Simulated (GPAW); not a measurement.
AlInSb2: relaxation of cell and atoms with PBEsol

The system is AlInSb2.

```
CELL_PARAMETERS angstrom
4.50617 0.00000 0.00000
0.00000 4.50617 0.00000
0.00000 0.00000 6.34882
ATOMIC_POSITIONS crystal
Sb 0.50000 0.00000 0.76663
Sb 0.00000 0.50000 0.23337
In 0.50000 0.50000 0.50000
Al 0.00000 0.00000 0.00000
```

The cell comes from a database or a generator and needn't be the stable form of this composition.

```json
{"Program": "GPAW 26.7.0", "Task": "relaxation of cell and atoms", "Functional": "PBEsol", "Potentials or basis": "PAW data sets generated in the run's folder for this functional", "Cutoff": "600 eV", "Basis": "pw", "k mesh": "5 × 5 × 3", "Occupations": "fermi-dirac, width 0.05 eV", "Spin": "no spin polarisation", "Maxiter": "150", "Optimizer": "BFGS", "Fmax": "0.02 eV/Å", "Max steps": "60", "Convergence": "density=1e-05 forces=0.0001"}
```

The relaxed volume is 31.55 Å³/atom and the relaxed cell is a = 4.476 Å, b = 4.476 Å, c = 6.299 Å, α = 90.00°, β = 90.00°, γ = 90.00°. The space group after relaxing (to 0.05 Å) is P-4m2 (No. 115). The energy gained by relaxing is 2.0 meV/atom and the ionic steps are 3. The pressure after relaxing is 0.0 GPa and the largest force after relaxing is 0.020 eV/Å. The band gap on the k mesh is 0.54 eV, direct.

Forces on the atoms (eV/Å):
```
Sb   0.000  0.000  0.020
Sb   0.000  0.000 -0.020
In   0.000  0.000  0.000
Al   0.000  0.000  0.000
```

Stress tensor (GPa, compression positive):
```
 0.07  0.00  0.00
 0.00  0.07  0.00
 0.00  0.00 -0.06
```

Step by step:
| step | energy change (eV) | largest force (eV/Å) | pressure (GPa) | volume (Å³) |
| --- | --- | --- | --- | --- |
| 1 | 0.0000 | 0.0336 | -0.97 | 128.92 |
| 2 | -0.0016 | 0.0283 | -0.88 | 128.65 |
| 3 | -0.0080 | 0.0200 | 0.03 | 126.19 |

Final structure:
```yaml
crystal:
  lattice:
    - [4.47609, 0.00000, 0.00000]
    - [0.00000, 4.47609, 0.00000]
    - [0.00000, 0.00000, 6.29856]
  atoms:
    - { symbol: Sb, position: [0.50000, 0.00000, 0.76591] }
    - { symbol: Sb, position: [0.00000, 0.50000, 0.23409] }
    - { symbol: In, position: [0.50000, 0.50000, 0.50000] }
    - { symbol: Al, position: [0.00000, 0.00000, 0.00000] }
```

Levels at points of the mesh, in eV from the valence-band top:
| k point | band 21 | band 22 | band 23 | band 24 | band 25 | band 26 |
| --- | --- | --- | --- | --- | --- | --- |
| (0.00, 0.00, 0.00) | -0.17 | 0.00 | 0.00 | 0.54 | 1.28 | 1.32 |

Wall time 95 s on 1 thread of Arm Neoverse V2, with other jobs on the host, peak memory 0.27 GiB.

Caveat: the real-space grid changes only in steps as the cell moves; spin-orbit coupling is left out, which moves the levels of the heavy elements; an odd mesh through Γ misses points on the zone boundary, where band edges often lie. PBEsol gaps usually lie below the measured ones, often by a third to a half.
